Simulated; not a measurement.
# CH₈FNSi₂: a spread of methods and bases

Aim: run CH₈FNSi₂ under a spread of inputs, and see what each costs and gives.

Computed with an electronic-structure code, Gaussian basis. Level: the settings change from run to run.

### 1 The molecule

The structure was relaxed beforehand with PBE0-D4 in a triple-zeta def2 set.

SMILES `C[SiH2]N[SiH2]F`, 13 atoms, charge 0, spin multiplicity 1.

Atoms are counted from 1 here; the program's logs count them from 0.

Bond lengths: C1–Si2 1.864 Å, C1–H6 1.093 Å, C1–H7 1.092 Å, C1–H8 1.093 Å, Si2–N3 1.738 Å, Si2–H9 1.489 Å, Si2–H10 1.486 Å, N3–Si4 1.704 Å, N3–H11 1.011 Å, Si4–F5 1.604 Å, Si4–H12 1.481 Å, Si4–H13 1.478 Å. Angles: Si2–C1–H6 110.6°, Si2–C1–H7 110.8°, Si2–C1–H8 111.1°, H6–C1–H7 108.4°, H6–C1–H8 107.8°, H7–C1–H8 108.1°, C1–Si2–N3 112.9°, C1–Si2–H9 109.0°, C1–Si2–H10 110.6°, N3–Si2–H9 109.3°, N3–Si2–H10 105.6°, H9–Si2–H10 109.4°, Si2–N3–Si4 128.2°, Si2–N3–H11 115.9°, Si4–N3–H11 115.4°, N3–Si4–F5 112.6°, N3–Si4–H12 109.4°, N3–Si4–H13 109.2° and more.

### 2 BHLYP/aug-cc-pVDZ

This run has multiplicity 3, atoms shaken by 0.08 Å, D3(BJ) dispersion, high accuracy.

Contents of in.yaml:

```yaml
crystal:
  periodic: [false, false, false]
  atoms:
    - {symbol: C, position_ang: [-0.585871, -0.005471, 2.066328]}
    - {symbol: Si, position_ang: [0.162800, 0.876064, 0.576290]}
    - {symbol: N, position_ang: [-0.341373, 0.233341, -0.810816]}
    - {symbol: Si, position_ang: [0.340623, -0.686435, -2.027678]}
    - {symbol: F, position_ang: [0.497520, -2.191602, -1.647524]}
    - {symbol: H, position_ang: [-0.044117, 0.310809, 2.945199]}
    - {symbol: H, position_ang: [-0.213385, -1.262114, 2.056246]}
    - {symbol: H, position_ang: [-1.537080, -0.117513, 2.149780]}
    - {symbol: H, position_ang: [-0.176327, 2.266069, 0.816577]}
    - {symbol: H, position_ang: [1.768459, 0.839222, 0.485789]}
    - {symbol: H, position_ang: [-1.263501, 0.432520, -1.103576]}
    - {symbol: H, position_ang: [-0.247968, -0.573109, -3.252347]}
    - {symbol: H, position_ang: [1.945921, -0.205918, -2.086098]}
basis:
  gaussian: {orbitals: aug-cc-pVDZ}
magnetization: {spin_polarized: true, initial_magnetization: 2}
hamiltonian: {xc: {name: BHLYP}, dispersion: d3bj}
accuracy: high
output: {forces: true}
```

On the command line:

```
dft run in.yaml --threads 4 --pin off --events-out ev --progress --plain --max-ram 10444MiB
```

The program printed, shortened:

```text
Functional definition: BHLYP
  name "BHLYP"
  cite "Becke, J. Chem. Phys. 98, 1372 (1993) doi:10.1063/1.464304"
  cite "Becke, Phys. Rev. A 38, 3098 (1988) doi:10.1103/PhysRevA.38.3098"
  cite "Lee, Yang & Parr, Phys. Rev. B 37, 785 (1988) doi:10.1103/PhysRevB.37.785"
[...]
3945 factors; integrals over basis functions are off by at most 3.5e-9 eV
[...]
mean field -21121.77660825 eV, -776.2109734988 hartree, gradient 5.9e-8 eV, S^2 2.011862; 4 other end points of the search recorded, 0 dependent functions left out
[...]
reference -21121.77664144 eV, -776.2109747183 hartree; 30, 28 occupied and 165, 167 virtual orbitals, 3945 factors
Total energy: -21122.19417299 eV, -776.2263187199 hartree
Atom 0 at    -0.585871    -0.005471     2.066328 Å, force     7.761407    -4.838751    -0.546101 eV/Å
Atom 1 at     0.162800     0.876064     0.576290 Å, force     4.382324     2.378804     5.577115 eV/Å
Atom 2 at    -0.341373     0.233341    -0.810816 Å, force    -0.967380    -0.890748    -1.612242 eV/Å
Atom 3 at     0.340623    -0.686435    -2.027678 Å, force     5.988429    -0.172565    -2.174416 eV/Å
Atom 4 at     0.497520    -2.191602    -1.647524 Å, force    -0.136494    -2.379458     0.943648 eV/Å
Atom 5 at    -0.044117     0.310809     2.945199 Å, force    -0.152889     0.679488     0.317564 eV/Å
Atom 6 at    -0.213385    -1.262114     2.056246 Å, force    -0.932160     3.716967    -0.362808 eV/Å
Atom 7 at    -1.537080    -0.117513     2.149780 Å, force    -6.481671     0.023409     0.483177 eV/Å
Atom 8 at    -0.176327     2.266069     0.816577 Å, force    -0.386649     0.665742    -0.371144 eV/Å
Atom 9 at     1.768459     0.839222     0.485789 Å, force    -1.919188    -0.247679     0.323050 eV/Å
Atom 10 at    -1.263501     0.432520    -1.103576 Å, force    -3.429102     0.985373    -0.605001 eV/Å
Atom 11 at    -0.247968    -0.573109    -3.252347 Å, force    -1.318346     0.386072    -2.090530 eV/Å
Atom 12 at     1.945921    -0.205918    -2.086098 Å, force    -2.408279    -0.306654     0.117688 eV/Å
Dipole moment:     0.751185     0.055525     0.561577 e Å
```

It took 19 s on 4 threads of INTEL XEON PLATINUM 8581C at 2.30GHz, shared host; peak memory 1.6 GiB.

Largest force 9.162 eV/Å, dipole 4.51 D, ⟨S²⟩ 2.012.

### 3 B97M-V/x2c-TZVPPall

Options: the search for lower states set to off.

Contents of in.yaml:

```yaml
crystal:
  periodic: [false, false, false]
  atoms:
    - {symbol: C, position_ang: [-0.468814, -0.072976, 2.087036]}
    - {symbol: Si, position_ang: [0.178081, 0.872145, 0.616750]}
    - {symbol: N, position_ang: [-0.408189, 0.251678, -0.897153]}
    - {symbol: Si, position_ang: [0.435229, -0.671669, -2.054280]}
    - {symbol: F, position_ang: [0.418196, -2.240155, -1.720944]}
    - {symbol: H, position_ang: [-0.073030, 0.344800, 3.016832]}
    - {symbol: H, position_ang: [-0.177588, -1.124346, 2.030475]}
    - {symbol: H, position_ang: [-1.559760, -0.024621, 2.137074]}
    - {symbol: H, position_ang: [-0.215090, 2.302678, 0.747290]}
    - {symbol: H, position_ang: [1.659240, 0.772835, 0.542328]}
    - {symbol: H, position_ang: [-1.401052, 0.351136, -1.060605]}
    - {symbol: H, position_ang: [-0.223628, -0.529457, -3.372902]}
    - {symbol: H, position_ang: [1.856907, -0.266650, -2.057103]}
basis:
  gaussian: {orbitals: x2c-TZVPPall}
hamiltonian: {xc: {name: B97M-V}}
scf: {lower_state_search: off}
```

Same command.

The program printed, shortened:

```text
Functional definition: B97M-V
  name "B97M-V"
  cite "Mardirossian & Head-Gordon, J. Chem. Phys. 142, 074111 (2015) doi:10.1063/1.4907719"
  cite "Becke, J. Chem. Phys. 107, 8554 (1997) doi:10.1063/1.475007"
  cite "Vydrov & Van Voorhis, J. Chem. Phys. 133, 244103 (2010) doi:10.1063/1.3521275"
  # Of w^i u^j: cxij and so on, Table III.
[...]
  gx(w, u) = cx00 + cx01*u + cx02*u^2 + (cx10 + cx11*u)*w
  gss(w, u) = css00 + css02*u^2 + css10*w + (css32*w^3 + css42*w^4)*u^2
  gos(w, u) = cos00 + cos01*u + cos03*u^3 + cos10*w + cos32*w^3*u^2
[...]
      + integral(e_c_pw_mod_opposite_spin*gos(b97_w_opposite, b97_u_opposite)) + vv10(b, c)
[...]
1567 factors; their error is unknown
[...]
mean field -21167.16012041 eV, -777.8787868088 hartree, gradient 9.0e-6 eV, S^2 0.000000; 0 other end points of the search recorded, 0 dependent functions left out
reference -21167.16019201 eV, -777.8787894398 hartree; 29, 29 occupied and 260, 260 virtual orbitals, 1567 factors
Total energy: -21167.16019201 eV, -777.8787894398 hartree
Relativity: scalar
Checks for a lower state left out: stability, starts, cluster_reference, orbital_swaps, neighbouring_geometries, increment
```

Wall time 2.4 s (4 threads of INTEL XEON PLATINUM 8581C at 2.30GHz, shared host); peak memory 0.5 GiB.

### 4 r2SCAN50/aug-cc-pVTZ

Options: atoms shaken by 0.15 Å, D3(BJ) dispersion.

Contents of in.yaml:

```yaml
crystal:
  periodic: [false, false, false]
  atoms:
    - {symbol: C, position_ang: [-0.425945, -0.238345, 2.157696]}
    - {symbol: Si, position_ang: [0.032813, 1.020474, 0.621650]}
    - {symbol: N, position_ang: [-0.446574, 0.286592, -1.241492]}
    - {symbol: Si, position_ang: [0.549259, -0.839285, -2.076987]}
    - {symbol: F, position_ang: [0.295502, -2.349580, -1.886291]}
    - {symbol: H, position_ang: [0.117909, 0.296830, 2.941295]}
    - {symbol: H, position_ang: [-0.280624, -1.188589, 1.990940]}
    - {symbol: H, position_ang: [-1.711753, -0.083189, 2.139126]}
    - {symbol: H, position_ang: [-0.209003, 2.000267, 0.804818]}
    - {symbol: H, position_ang: [1.785731, 0.674086, 0.732329]}
    - {symbol: H, position_ang: [-1.477568, 0.192831, -1.341956]}
    - {symbol: H, position_ang: [0.143247, -0.691263, -3.270685]}
    - {symbol: H, position_ang: [1.959399, -0.404859, -2.162746]}
basis:
  gaussian: {orbitals: aug-cc-pVTZ}
hamiltonian: {xc: {name: r2SCAN50}, dispersion: d3bj}
output: {forces: true}
```

Launched as before.

The program printed, shortened:

```text
Warning: the engine holds no damping parameters fitted to this dispersion correction and functional, so the run takes those fitted to r2scan50 beside the three-body term, which d3bj leaves out (hamiltonian.dispersion, under Limitations)
Functional definition: r2SCAN50
  name "r2SCAN50"
  cite "Bursch, Neugebauer, Ehlert & Grimme, J. Chem. Phys. 156, 134105 (2022) doi:10.1063/5.0086040"
  cite "Furness, Kaplan, Ning, Perdew & Sun, J. Phys. Chem. Lett. 11, 8208 (2020) doi:10.1021/acs.jpclett.0c02405"
  cite "Furness, Kaplan, Ning, Perdew & Sun, J. Phys. Chem. Lett. 11, 9248 (2020) doi:10.1021/acs.jpclett.0c03077"
  parent r2scan
[...]
1941 factors; their error is unknown
[...]
mean field -21122.46347957 eV, -776.2362155542 hartree, gradient 5.5e-5 eV, S^2 0.000000; 0 other end points of the search recorded, 0 dependent functions left out
[...]
reference -21122.46349468 eV, -776.2362161095 hartree; 29, 29 occupied and 393, 393 virtual orbitals, 1941 factors
[...]
Atom 2 at    -0.446574     0.286592    -1.241492 Å, force    -0.058490     1.116449     4.157594 eV/Å
Atom 3 at     0.549259    -0.839285    -2.076987 Å, force     0.990921     2.277242     3.514317 eV/Å
Atom 4 at     0.295502    -2.349580    -1.886291 Å, force     0.146256    -1.939805     1.178437 eV/Å
Atom 5 at     0.117909     0.296830     2.941295 Å, force    -0.700117    -0.781575     0.213862 eV/Å
Atom 6 at    -0.280624    -1.188589     1.990940 Å, force     1.282147    -4.667953    -0.709324 eV/Å
Atom 7 at    -1.711753    -0.083189     2.139126 Å, force     4.006781    -0.438162     0.890109 eV/Å
Atom 8 at    -0.209003     2.000267     0.804818 Å, force    -6.196640    24.018754     4.139326 eV/Å
Atom 9 at     1.785731     0.674086     0.732329 Å, force    -2.772798     1.049524    -0.589545 eV/Å
Atom 10 at    -1.477568     0.192831    -1.341956 Å, force     1.645476     0.063256     0.037432 eV/Å
Atom 11 at     0.143247    -0.691263    -3.270685 Å, force    -1.999508     0.663523    -6.040486 eV/Å
Atom 12 at     1.959399    -0.404859    -2.162746 Å, force     0.047924    -0.348893     0.907361 eV/Å
Dipole moment:    -0.286337     0.391757     0.402354 e Å
```

It took 10 s on 4 threads of INTEL XEON PLATINUM 8581C at 2.30GHz, shared host; peak memory 2.3 GiB.

Largest force 30.605 eV/Å, dipole 3.03 D.

### 5 CCSD/6-31G

Options: atoms shaken by 0.15 Å, a grid of angular degree 23, high accuracy.

Contents of in.yaml:

```yaml
crystal:
  periodic: [false, false, false]
  atoms:
    - {symbol: C, position_ang: [-0.712093, 0.152023, 2.058353]}
    - {symbol: Si, position_ang: [0.122526, 0.903373, 0.575332]}
    - {symbol: N, position_ang: [-0.466007, 0.051680, -0.853128]}
    - {symbol: Si, position_ang: [0.283473, -0.697207, -2.198454]}
    - {symbol: F, position_ang: [0.868206, -2.105424, -1.809082]}
    - {symbol: H, position_ang: [-0.019599, 0.637292, 2.861661]}
    - {symbol: H, position_ang: [-0.166491, -0.869274, 1.993154]}
    - {symbol: H, position_ang: [-1.487609, -0.002491, 2.150152]}
    - {symbol: H, position_ang: [-0.091341, 2.565719, 0.600210]}
    - {symbol: H, position_ang: [1.517854, 0.758806, 0.640872]}
    - {symbol: H, position_ang: [-1.332580, 0.369151, -1.063879]}
    - {symbol: H, position_ang: [-0.054363, -0.411886, -3.664609]}
    - {symbol: H, position_ang: [1.807045, -0.193221, -1.732590]}
basis:
  gaussian: {orbitals: 6-31G, final_grid: {core_spheres: 8, valence_spheres: 7, degree: 23}}
hamiltonian: {xc: {name: HF}}
correlation: {method: ccsd}
accuracy: high
```

The command is unchanged.

The program printed, shortened:

```text
Functional definition: HF
  name "HF"
  cite "Fock, Z. Phys. 61, 126 (1930) doi:10.1007/BF01340294"
  parent pbe
[...]
1803 factors; integrals over basis functions are off by at most 5.2e-9 eV
[...]
mean field -21061.23658099 eV, -773.9861685327 hartree, gradient 1.7e-8 eV, S^2 0.000000; 0 other end points of the search recorded, 0 dependent functions left out
13 core orbitals not correlated: weight in the atoms' cores, before any rotation towards them, 1.000 or more for the frozen orbitals, at most 0.000 for the correlated occupied ones
reference -21061.23658099 eV, -773.9861685327 hartree; 16, 16 occupied and 40, 40 virtual orbitals, 1803 factors
second order -11.72111351 eV of doubles, -0.00000000 eV of singles
cycle   1  -12.33767113 eV  change   -6.2e-1 eV  update   1.0e-1
[...]
cycle  22  -12.96911200 eV  change    2.8e-9 eV  update   1.7e-9
Total energy: -21074.20569299 eV, -774.4627746079 hartree
```

It took 1.6 s on 4 threads of INTEL XEON PLATINUM 8581C at 2.30GHz, shared host; peak memory 0.5 GiB.

T1 0.012.

### 6 B97/x2c-TZVPPall

Set apart from the defaults: finite nuclei.

Contents of in.yaml:

```yaml
crystal:
  periodic: [false, false, false]
  atoms:
    - {symbol: C, position_ang: [-0.468814, -0.072976, 2.087036]}
    - {symbol: Si, position_ang: [0.178081, 0.872145, 0.616750]}
    - {symbol: N, position_ang: [-0.408189, 0.251678, -0.897153]}
    - {symbol: Si, position_ang: [0.435229, -0.671669, -2.054280]}
    - {symbol: F, position_ang: [0.418196, -2.240155, -1.720944]}
    - {symbol: H, position_ang: [-0.073030, 0.344800, 3.016832]}
    - {symbol: H, position_ang: [-0.177588, -1.124346, 2.030475]}
    - {symbol: H, position_ang: [-1.559760, -0.024621, 2.137074]}
    - {symbol: H, position_ang: [-0.215090, 2.302678, 0.747290]}
    - {symbol: H, position_ang: [1.659240, 0.772835, 0.542328]}
    - {symbol: H, position_ang: [-1.401052, 0.351136, -1.060605]}
    - {symbol: H, position_ang: [-0.223628, -0.529457, -3.372902]}
    - {symbol: H, position_ang: [1.856907, -0.266650, -2.057103]}
basis:
  gaussian: {orbitals: x2c-TZVPPall, nuclear_model: gaussian}
hamiltonian: {xc: {name: B97}}
```

The command is unchanged.

The program printed, shortened:

```text
Functional definition: B97
  name "B97"
  cite "Becke, J. Chem. Phys. 107, 8554 (1997) doi:10.1063/1.475007"
[...]
      + integral(e_c_pw_opposite_spin*poly(b97_u_opposite, cos0, cos1, cos2))
1567 factors; their error is unknown
[...]
mean field -21168.79690334 eV, -777.9389374718 hartree, gradient 7.0e-5 eV, S^2 0.000000; 0 other end points of the search recorded, 0 dependent functions left out
reference -21168.79693445 eV, -777.9389386152 hartree; 29, 29 occupied and 260, 260 virtual orbitals, 1567 factors
Total energy: -21168.79693445 eV, -777.9389386152 hartree
Relativity: scalar
```

Run time: 3.4 s. Hardware: 4 threads of INTEL XEON PLATINUM 8581C at 2.30GHz, shared host; peak memory 0.72 GiB.

### 7 BLYP/def2-TZVPD

Options: D3(BJ) with three-body dispersion.

Changes to in.yaml since step 6:

```diff
@@ -17,3 +17,4 @@
 basis:
-  gaussian: {orbitals: x2c-TZVPPall, nuclear_model: gaussian}
-hamiltonian: {xc: {name: B97}}
+  gaussian: {orbitals: def2-TZVPD}
+hamiltonian: {xc: {name: BLYP}, dispersion: d3bjatm}
+output: {forces: true}
```

The command is unchanged.

The program printed, shortened:

```text
Functional definition: BLYP
  name "BLYP"
  cite "Becke, Phys. Rev. A 38, 3098 (1988) doi:10.1103/PhysRevA.38.3098"
  cite "Lee, Yang & Parr, Phys. Rev. B 37, 785 (1988) doi:10.1103/PhysRevB.37.785"
[...]
1508 factors; their error is unknown
[...]
mean field -21134.20409063 eV, -776.6676750526 hartree, gradient 5.2e-5 eV, S^2 0.000000; 0 other end points of the search recorded, 0 dependent functions left out
[...]
reference -21134.20455651 eV, -776.6676921733 hartree; 29, 29 occupied and 243, 243 virtual orbitals, 1508 factors
Total energy: -21134.81929029 eV, -776.6902832230 hartree
Atom 0 at    -0.468814    -0.072976     2.087036 Å, force    -0.021791    -0.039517     0.060756 eV/Å
Atom 1 at     0.178081     0.872145     0.616750 Å, force     0.217067     0.292930     0.165577 eV/Å
Atom 2 at    -0.408189     0.251678    -0.897153 Å, force    -0.013467     0.063761     0.008190 eV/Å
Atom 3 at     0.435229    -0.671669    -2.054280 Å, force     0.205502     0.481225    -0.483626 eV/Å
Atom 4 at     0.418196    -2.240155    -1.720944 Å, force     0.004848    -0.804794     0.167762 eV/Å
Atom 5 at    -0.073030     0.344800     3.016832 Å, force     0.058760     0.058447     0.169939 eV/Å
Atom 6 at    -0.177588    -1.124346     2.030475 Å, force     0.039521    -0.176962     0.005913 eV/Å
Atom 7 at    -1.559760    -0.024621     2.137074 Å, force    -0.182730    -0.002144     0.018413 eV/Å
Atom 8 at    -0.215090     2.302678     0.747290 Å, force    -0.014863     0.056188     0.008417 eV/Å
Atom 9 at     1.659240     0.772835     0.542328 Å, force     0.041089    -0.004649    -0.000740 eV/Å
Atom 10 at    -1.401052     0.351136    -1.060605 Å, force    -0.359301     0.049081    -0.061163 eV/Å
Atom 11 at    -0.223628    -0.529457    -3.372902 Å, force    -0.025088     0.008855    -0.058948 eV/Å
Atom 12 at     1.856907    -0.266650    -2.057103 Å, force     0.050451     0.017579    -0.000489 eV/Å
Dipole moment:    -0.242363     0.228079     0.139372 e Å
```

It took 2.1 s on 4 threads of INTEL XEON PLATINUM 8581C at 2.30GHz, shared host; peak memory 0.5 GiB.

Largest force 0.822 eV/Å, dipole 1.73 D.

### 8 r2SCAN/6-31++G**

This run has atoms shaken by 0.15 Å.

Contents of in.yaml:

```yaml
crystal:
  periodic: [false, false, false]
  atoms:
    - {symbol: C, position_ang: [-0.772893, -0.213859, 1.970818]}
    - {symbol: Si, position_ang: [0.204557, 0.776345, 0.465753]}
    - {symbol: N, position_ang: [-0.796578, 0.036351, -1.018475]}
    - {symbol: Si, position_ang: [0.570266, -1.090065, -1.698965]}
    - {symbol: F, position_ang: [0.417484, -2.182440, -1.641637]}
    - {symbol: H, position_ang: [0.353791, 0.539385, 3.190357]}
    - {symbol: H, position_ang: [-0.159396, -0.940480, 1.978788]}
    - {symbol: H, position_ang: [-1.509223, 0.016501, 2.200915]}
    - {symbol: H, position_ang: [-0.173552, 2.330437, 0.730307]}
    - {symbol: H, position_ang: [1.913696, 0.614194, 0.787673]}
    - {symbol: H, position_ang: [-1.502385, 0.548136, -1.108946]}
    - {symbol: H, position_ang: [-0.127094, -0.545827, -3.414659]}
    - {symbol: H, position_ang: [1.833695, -0.160706, -2.071254]}
basis:
  gaussian: {orbitals: "6-31++G**"}
hamiltonian: {xc: {name: r2SCAN}}
output: {forces: true}
```

The command is unchanged.

The program printed, shortened:

```text
Functional definition: r2SCAN
  name "r2SCAN"
  cite "Furness, Kaplan, Ning, Perdew & Sun, J. Phys. Chem. Lett. 11, 8208 (2020) doi:10.1021/acs.jpclett.0c02405"
  cite "Furness, Kaplan, Ning, Perdew & Sun, J. Phys. Chem. Lett. 11, 9248 (2020) doi:10.1021/acs.jpclett.0c03077"
  parent r2scan
[...]
1514 factors; their error is unknown
[...]
mean field -21103.04208516 eV, -775.5224924738 hartree, gradient 6.9e-6 eV, S^2 0.000000; 0 other end points of the search recorded, 0 dependent functions left out
[...]
reference -21103.04212953 eV, -775.5224941046 hartree; 29, 29 occupied and 122, 122 virtual orbitals, 1514 factors
Total energy: -21103.04212953 eV, -775.5224941046 hartree
Atom 0 at    -0.772893    -0.213859     1.970818 Å, force    23.551059     2.206614    -6.649662 eV/Å
Atom 1 at     0.204557     0.776345     0.465753 Å, force    -2.421022     0.675537     1.821458 eV/Å
[...]
Atom 3 at     0.570266    -1.090065    -1.698965 Å, force     7.209819    91.807001   -11.062690 eV/Å
Atom 4 at     0.417484    -2.182440    -1.641637 Å, force   -10.963295   -87.037716     6.173293 eV/Å
Atom 5 at     0.353791     0.539385     3.190357 Å, force    -2.315518    -1.213613    -2.120973 eV/Å
Atom 6 at    -0.159396    -0.940480     1.978788 Å, force     2.931278    -6.580961     0.787065 eV/Å
Atom 7 at    -1.509223     0.016501     2.200915 Å, force   -22.287457     6.031381     7.034255 eV/Å
Atom 8 at    -0.173552     2.330437     0.730307 Å, force     0.656434    -1.543430    -0.671759 eV/Å
Atom 9 at     1.913696     0.614194     0.787673 Å, force    -2.606980    -0.118417    -0.935378 eV/Å
Atom 10 at    -1.502385     0.548136    -1.108946 Å, force    -7.992200     5.328586    -2.075373 eV/Å
Atom 11 at    -0.127094    -0.545827    -3.414659 Å, force     1.219954    -1.212213     1.842733 eV/Å
Atom 12 at     1.833695    -0.160706    -2.071254 Å, force    -0.793011    -1.715915     1.620466 eV/Å
Dipole moment:     0.266507    -0.350356     0.265842 e Å
```

It took 1.8 s on 4 threads of INTEL XEON PLATINUM 8581C at 2.30GHz, shared host; peak memory 0.5 GiB.

Largest force 92.752 eV/Å, dipole 2.47 D.

(Continued in part 2 of 2.)

Hardware for the timed runs behind this: 4 threads of Intel Xeon Platinum 8581C. The machines were shared, and the program was a development build.
